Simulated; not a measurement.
# Zn: stress in a strained cell

Aim: deform Zn (equal xx and yy strain of +3 %) and compute stress, forces and field gradients with LAPW, PAW and all-electron datasets made for the crystal.

Computed with an electronic-structure code (DFT PBEsol, scalar-relativistic, unless a step's input says otherwise).

**1. The starting structure**

Symmetry: P6_3/mmc, No. 194, hexagonal system. Conventional cell: a = 2.665 Å, b = 2.665 Å, c = 4.947 Å, α = 90.00°, β = 90.00°, γ = 120.00°. Zn (site symmetry -6m2) has 12 Zn at 2.66 to 2.91 Å as nearest neighbours.

As a file:

```xyz
2
Lattice="2.6648 0.0000 0.0000 -1.3324 2.3078 0.0000 0.0000 0.0000 4.9467" Properties=species:S:1:pos:R:3 pbc="T T T"
Zn    0.0000    1.5385    1.2367
Zn    1.3324    0.7693    3.7100
```

Atoms are numbered in the order of the input: Zn1, Zn2.

**2. The deformed structure**

Space group P6_3/mmc before, P6_3/mmc after.

**3. All-electron LAPW**

Contents of input.yaml:

```yaml
crystal:
  lattice:
    - [2.7447419948, 0.0, 0.0]
    - [-1.3723709974, 2.3770162943, 0.0]
    - [0.0, 0.0, 4.9467]
  atoms:
    - { symbol: Zn, position: [0.3333333333, 0.6666666667, 0.25] }
    - { symbol: Zn, position: [0.6666666667, 0.3333333333, 0.75] }
kpoints:
  mp_grid: { grid: [18, 18, 8] }
  band_path:
    path:
      - [0.0, 0.0, 0.0]
      - [0.5, 0.0, 0.0]
      - [0.3333333333, 0.3333333333, 0.0]
      - [0.0, 0.0, 0.0]
      - [0.0, 0.0, 0.5]
      - [0.5, 0.0, 0.5]
      - [0.3333333333, 0.3333333333, 0.5]
      - [0.0, 0.0, 0.5]
      - [0.5, 0.0, 0.5]
    npoints: 5
scf:
  occupations: { method: fermi_dirac, width: 0.03 }
hamiltonian:
  xc: pbesol
  pseudopotentials: { kind: all_electron, lapw: { basis_error: 0.00025 } }
output:
  forces: true
  stress: true
  eigenvalues: true
```

The run is started by

```bash
$ dft run input.yaml --threads 1 --pin off --max-ram 3072MiB --backend cpu --events-out ev --progress --plain --runs-dir out
```

Log, shortened:

```text
LAPW: plane waves up to 8.678 Å⁻¹, error target 2.5e-4 eV per atom; small_component_spin mean_spin; Zn in spheres of 1.372 Å, 20 of its electrons in bands, Dirac shells []
[...]
Pseudopotentials: kind: all_electron
Pseudopotential: Zn, LAPW, valence charge 20, Koelling and Harmon's equation, gaussian nucleus
Functional definition: PBEsol
[...]
Crystal: 2 atoms, lattice volume = 32.274 Å³
Basis set: ecut = 286.8898385963981 eV, 361 PW (Γ), exchange–correlation at level 2
Bands: 24, of which v1, the nominal top of the filled ones, is band 20 counted from 1 (19 counted from 0)
Symmetry: 24 space group operations
Space group: P63/mmc (ITA 194), of the structure as read, at distance tolerance 3.2e-5 Å
k-points: 185 of 2592
[...]
SCF iter   1: F=—  HF=-97669.922611 eV  |F-HF|=—  |Δ(HF+E_count)|=         —  Δρ=1.75e-2  dr2=5.96e-2  ethr=1.49e-4  ⟨swp⟩=3.0  Hψ=29863  notcnv=0
[...]
SCF iter   8: F=-97669.698688 eV  HF=-97669.698688 eV  |F-HF|=1.80e-8  |Δ(HF+E_count)|=   4.40e-8  Δρ=5.34e-6  dr2=1.03e-8  ethr=6.44e-10  ⟨swp⟩=2.0  Hψ=12799  notcnv=0
[...]
NSCF: frozen V_eff on 41 k-points
SCF converged after 8 iterations
Free energy (F): -97669.698688 eV
[...]
E sigma→0 (E₀):  -97669.697984 eV
Entropy (-TS):   -0.001409 eV (-0.705 meV/atom)
Fermi energy:    12.748234 eV
[...]
--- Forces (eV/Å), atoms counted from 1 ---
  atom   1  Zn     0.00000000     0.00000000     0.00000000
  atom   2  Zn     0.00000000     0.00000000     0.00000000
[...]
--- Stress (GPa, compression-positive) ---
       -9.870126      -0.000000       0.000000
       -0.000000      -9.870126       0.000000
        0.000000       0.000000      -6.081737
  P = ⅓ Tr σ = -8.6073 GPa (-86.073 kbar)
--- Band table (eV; the first three rows and the last of 185) ---
  k-point 0: bands = ["-113.3671", "-113.3663", "-67.6931", "-67.6823", "-67.6735", "-67.6735", "-67.6722", "-67.6722", "2.7399", "4.4397", "5.0548", "5.2260", "5.2260", "5.2772", "5.2772", "5.5334", "5.5334", "5.7502", "5.7502", "9.4570", "9.9529", "26.6563", "28.6813", "28.6813"]
[...]
```

It took 41 s on 1 thread of Arm Neoverse V2, shared host; peak memory 0.6 GiB.

This run gives: pressure -8.61 GPa; no gap.

**4. Frozen-core PAW**

Contents of input.yaml:

```yaml
crystal:
  lattice:
    - [2.7447419948, 0.0, 0.0]
    - [-1.3723709974, 2.3770162943, 0.0]
    - [0.0, 0.0, 4.9467]
  atoms:
    - { symbol: Zn, position: [0.3333333333, 0.6666666667, 0.25] }
    - { symbol: Zn, position: [0.6666666667, 0.3333333333, 0.75] }
kpoints:
  mp_grid: { grid: [18, 18, 8] }
scf:
  occupations: { method: fermi_dirac, width: 0.03 }
hamiltonian:
  xc: pbesol
  pseudopotentials: { kind: paw }
output:
  forces: true
  stress: true
  eigenvalues: true
  efg: { contact_densities: true }
  write_density: true
  write_potential: true
  elf: true
  volumetric_format: npy
```

The run is started by

```bash
$ dft run input.yaml --threads 1 --pin off --max-ram 3072MiB --backend cpu --events-out ev --progress --plain --runs-dir out
```

Log:

```text
Engine: dft
Pseudopotentials: kind: paw
Pseudopotential: Zn, paw, valence charge 12, recommended cutoff 420 eV (normal)
Functional definition: PBEsol
  exchange = pbesol_x
  correlation = pbesol_c
Crystal: 2 atoms, lattice volume = 32.274 Å³
Basis set: ecut = 420 eV, 647 PW (Γ), exchange–correlation on 40×40×72 points (8 copies of the dense FFT grid, shifted against one another)
Bands: 16, of which v1, the nominal top of the filled ones, is band 12 counted from 1 (11 counted from 0)
Symmetry: 24 space group operations
Space group: P63/mmc (ITA 194), of the structure as read, at distance tolerance 3.2e-5 Å
k-points: 185 of 2592
Non-local potential: Zn, projectors of the file, l = 0: 2, l = 1: 2, l = 2: 3, l = 3: 1
PAW form: soft (Blöchl's): semilocal exchange-correlation on the pseudo side does not see the compensation charge
PAW frozen core: Zn, regenerated for the run's functional, and the local potential with it (the file was generated under x = pbe(κ = 0.804, μ = 0.2195149727645171), c = pbe(β = 0.06672455060314922))
PAW one-centre angular grid: Zn, 590 points (default); XC on 64 Gauss nodes
Initial density: superposition of atomic densities (neutral atoms: chi_scale 0, normalization atom), corrected by the library's trained network
Initial wavefunctions: pseudopotential atomic-orbital guess
Functional: x = pbesol(κ = 0.804, μ = 0.12345679012345678), c = pbesol(β = 0.046)
SCF iter   1: F=—  HF=-6561.682125 eV  |F-HF|=—  |Δ(HF+E_count)|=         —  Δρ=3.67e-3  dr2=2.32e-3  ethr=1.77e-3  ⟨swp⟩=5.3  Hψ=14680  notcnv=0
preconditioner: auto → none  [metal: Δε(μ)=0.022 eV  Ē_g=12.554 eV  σ=0.030 eV  W_gap=0.18  n_scr=4 (ndim 8)  ℏωp=32.0 eV  f_vac=0.000  D(μ)=0.48/eV (n_scr^D=2)  sad-step TF]
SCF iter   2: F=—  HF=-6561.681140 eV  |F-HF|=—  |Δ(HF+E_count)|=   9.85e-4  Δρ=5.88e-4  dr2=9.27e-5  ethr=9.65e-6  ⟨swp⟩=2.0  Hψ=7352  notcnv=0  defer=3
SCF iter   3: F=—  HF=-6561.681030 eV  |F-HF|=—  |Δ(HF+E_count)|=   1.11e-4  Δρ=4.82e-4  dr2=4.74e-5  ethr=3.86e-7  ⟨swp⟩=2.0  Hψ=5013  notcnv=0  defer=3
SCF iter   4: F=—  HF=-6561.681011 eV  |F-HF|=—  |Δ(HF+E_count)|=   1.83e-5  Δρ=6.60e-5  dr2=7.24e-7  ethr=1.97e-7  ⟨swp⟩=2.3  Hψ=5206  notcnv=0  defer=3
iter 5 did not close the SCF: its close was put off for the readings that it lacked (scf_convergence_deferred on its scf_iter line)
SCF iter   5: F=-6561.681011 eV  HF=-6561.681011 eV  |F-HF|=4.01e-8  |Δ(HF+E_count)|=   6.18e-8  Δρ=2.02e-5  dr2=5.32e-8  ethr=3.02e-9  ⟨swp⟩=2.0  Hψ=5160  notcnv=0  defer=3
SCF iter   6: F=-6561.681011 eV  HF=-6561.681011 eV  |F-HF|=4.91e-11  |Δ(HF+E_count)|=   7.17e-8  Δρ=2.88e-6  dr2=1.27e-9  ethr=2.22e-10  ⟨swp⟩=5.7  Hψ=18614  notcnv=0
SCF 1 converged in 6 iterations: F = -6561.681011 eV  dr2 = 1.27e-9
SCF converged after 6 iterations
Free energy (F): -6561.681011 eV
Harris-Foulkes:  -6561.681011 eV  (|F-HF|=4.91e-11)
Internal energy: -6561.679602 eV  (E = F + TS)
E sigma→0 (E₀):  -6561.680307 eV
Entropy (-TS):   -0.001410 eV (-0.705 meV/atom)
Fermi energy:    10.071456 eV
--- Per-component energies (eV) ---
  E_band       = 76.882747
  E_kinetic    = 260.945454
  E_local      = -3148.936202  (includes V_loc(G=0)·N_el)
  E_nonlocal   = 1224.790393
  E_hartree    = 1314.667931
  E_xc         = -271.387926
  E_vxc        = -104.948615  (∫ρ·V_xc dr)
  E_paw        = -3576.967083  (= ΣΔE_a)
  E_vpaw       = -784.305517  (= ΣTr[D̂ρ^β])
  E_aug_tail   = -0.000717  (compensation charges beyond the density's cutoff)
  E_ewald      = -2366.386163
  E_core_change = 1.594710  (= ΣΔE_core)
  E_smearing   = -0.001410  (= −TS)
  E_closure    = 0.000000  (closes the sum)
  Σ components = -6561.681011   (vs F -6561.681011, Δ=0.00e0)
--- Forces (eV/Å), atoms counted from 1 ---
  atom   1  Zn     0.00000000    -0.00000000     0.00000000
  atom   2  Zn     0.00000000     0.00000000     0.00000000
  max |Σ_I F_I| component: 3.70e-17 eV/Å
--- Stress (GPa, compression-positive) ---
       -9.884235      -0.000000       0.000000
        0.000000      -9.884235       0.000000
        0.000000       0.000000      -6.069846
  P = ⅓ Tr σ = -8.6128 GPa (-86.128 kbar)
--- PAW observables at the nuclei: V_zz in 10²¹ V/m², potentials from the cell's mean, atoms counted from 1 ---
  atom   1  Zn V_zz =    +2.373360   η = 0.0000   by run symmetry: allowed
            electrostatic potential = -3945.264722 V   contact ρ = 166280.920099 e/Å³
  atom   2  Zn V_zz =    +2.373360   η = 0.0000   by run symmetry: allowed
            electrostatic potential = -3945.264722 V   contact ρ = 166280.920099 e/Å³
--- Band table (eV; the first three rows and the last of 185) ---
  k-point 0: bands = ["0.0633", "1.7555", "2.3676", "2.5390", "2.5390", "2.5901", "2.5901", "2.8457", "2.8457", "3.0622", "3.0622", "6.7787", "7.2753", "23.9712", "25.9991", "25.9991"]
  k-point 1: bands = ["0.1588", "1.7512", "2.3678", "2.5367", "2.5367", "2.5852", "2.5852", "2.8582", "2.8582", "3.0569", "3.0569", "5.5033", "8.7522", "22.3520", "26.0922", "26.0922"]
  k-point 2: bands = ["0.4377", "1.7263", "2.3768", "2.5332", "2.5332", "2.5724", "2.5724", "2.8908", "2.8908", "3.0409", "3.0409", "4.2336", "10.6375", "19.8378", "26.3634", "26.3634"]
  k-point 184: bands = ["2.2869", "2.2869", "2.4136", "2.4136", "2.5804", "2.5804", "2.7374", "2.7374", "3.0648", "3.0648", "10.8324", "10.8324", "11.7145", "11.7145", "11.7296", "11.7296"]
```

Wall time 6 s (1 thread of Arm Neoverse V2, shared host); peak memory 0.38 GiB.

This run gives: pressure -8.61 GPa; no gap; Vzz Zn1 2.37 (η = 0.00) (10²¹ V/m²).

Density in a lattice plane of the grid's cell (edges 2.74 and 4.95 Å, at 0.333 of the third edge), which holds Zn.

Ten even steps from ' ' (0.13 e/Å³) to '@' (36.81 e/Å³):
```
                            
                            
                  ....      
                ::++==::    
              ..++@@%%--    
                --++++::    
                  ....      
                            
                            
                            
                            
                            
                            
                            
                            
                            
                            
                            
                            
                            
```
Columns run along the first of these edges and rows up along the second, over one cell in 14 and 20 even steps from the bottom left corner. Atoms in the plane (fractional): Zn at (0.67, 0.75).

ELF in the same plane.

Values, 12 rows by 6 columns:
```
0.22 0.28 0.23 0.19 0.19 0.19
0.21 0.31 0.21 0.09 0.02 0.10
0.21 0.31 0.21 0.02 0.00 0.03
0.21 0.31 0.21 0.09 0.02 0.10
0.22 0.28 0.23 0.19 0.18 0.19
0.24 0.23 0.24 0.23 0.22 0.23
0.22 0.20 0.23 0.30 0.33 0.30
0.21 0.20 0.21 0.30 0.40 0.30
0.21 0.18 0.21 0.29 0.42 0.29
0.21 0.20 0.21 0.30 0.40 0.31
0.22 0.20 0.23 0.30 0.33 0.30
0.24 0.23 0.24 0.23 0.21 0.23
```
Columns run along the first of these edges and rows up along the second, over one cell in 6 and 12 even steps from the bottom left corner. Atoms in the plane (fractional): Zn at (0.67, 0.75).

Both are smooth fields of the valence electrons: close to the nuclei they are not physical.

**5. All-electron PAW on datasets made for the crystal**

input.yaml, as its differences from that of step 4:

```diff
@@ -14,3 +14,3 @@
   xc: pbesol
-  pseudopotentials: { kind: paw }
+  pseudopotentials: { kind: all_electron, datasets: crystal }
 output:
@@ -20,5 +20 @@
   efg: { contact_densities: true }
-  write_density: true
-  write_potential: true
-  elf: true
-  volumetric_format: npy
```

The run is started by

```bash
$ dft run input.yaml --threads 1 --pin off --max-ram 3072MiB --backend cpu --events-out ev --progress --plain --runs-dir out
```

Log, shortened:

```text
[...]
Pseudopotentials: kind: all_electron
Pseudopotential: Zn, paw, valence charge 12, recommended cutoff 240 eV (normal), Koelling and Harmon's equation, gaussian nucleus
Functional definition: PBEsol
[...]
Crystal: 2 atoms, lattice volume = 32.274 Å³
Basis set: ecut = 240 eV, 265 PW (Γ), exchange–correlation on 30×30×50 points (8 copies of the dense FFT grid, shifted against one another)
Bands: 16, of which v1, the nominal top of the filled ones, is band 12 counted from 1 (11 counted from 0)
Symmetry: 24 space group operations
Space group: P63/mmc (ITA 194), of the structure as read, at distance tolerance 3.2e-5 Å
k-points: 185 of 2592
[...]
SCF iter   1: F=—  HF=-97669.801238 eV  |F-HF|=—  |Δ(HF+E_count)|=         —  Δρ=3.82e-2  dr2=5.06e-1  ethr=2.28e-3  ⟨swp⟩=3.2  Hψ=15696  notcnv=0
[...]
--- Forces (eV/Å), atoms counted from 1 ---
  atom   1  Zn     0.00000000    -0.00000000     0.00000000
  atom   2  Zn    -0.00000000     0.00000000     0.00000000
[...]
--- Stress (GPa, compression-positive) ---
       -9.867112       0.000000       0.000000
       -0.000000      -9.867112       0.000000
        0.000000       0.000000      -6.080881
  P = ⅓ Tr σ = -8.6050 GPa (-86.050 kbar)
--- PAW observables at the nuclei: V_zz in 10²¹ V/m², potentials from the cell's mean, atoms counted from 1 ---
  atom   1  Zn V_zz =    +2.380999   η = 0.0000   by run symmetry: allowed
            electrostatic potential = -3943.702396 V   contact ρ = 166350.804854 e/Å³
  atom   2  Zn V_zz =    +2.380999   η = 0.0000   by run symmetry: allowed
            electrostatic potential = -3943.702396 V   contact ρ = 166350.804854 e/Å³
--- Band table (eV; the first three rows and the last of 185) ---
  k-point 0: bands = ["2.7399", "4.4399", "5.0550", "5.2261", "5.2261", "5.2774", "5.2774", "5.5336", "5.5336", "5.7504", "5.7504", "9.4571", "9.9530", "26.6563", "28.6813"]
[...]
```

Wall time 13 s (1 thread of Arm Neoverse V2, shared host); peak memory 0.49 GiB.

Read from it: pressure -8.61 GPa; no gap; Vzz Zn1 2.38 (η = 0.00) (10²¹ V/m²).

**6. Side by side**

Stress (GPa, compression positive):

| method | xx | yy | zz | yz | xz | xy |
| --- | --- | --- | --- | --- | --- | --- |
| LAPW | -9.87 | -9.87 | -6.08 | 0.00 | 0.00 | 0.00 |
| PAW | -9.88 | -9.88 | -6.07 | 0.00 | 0.00 | 0.00 |
| crystal datasets | -9.87 | -9.87 | -6.08 | 0.00 | 0.00 | 0.00 |

| method | pressure (GPa) | Vzz Zn1 (10²¹ V/m²) | SCF cycles, all passes |
| --- | --- | --- | --- |
| LAPW | -8.61 | – | 8 |
| PAW | -8.61 | 2.37 | 6 |
| crystal datasets | -8.61 | 2.38 | 8 |

**7. What came out**

| quantity | value |
| --- | --- |
| pressure | LAPW -8.61, PAW -8.61, crystal datasets -8.61 GPa |
| largest shear or deviatoric stress (LAPW) | 2.53 GPa |

In words: The largest part of the stress beyond the pressure is 2.53 GPa in size, in the zz component; the atoms are carried along and not relaxed. No run of the undeformed cell stands beside it, so the pressure holds what the given cell had before the change. PAW: stress within 0.01 GPa of LAPW. Crystal datasets: stress within 0.01 GPa of LAPW.
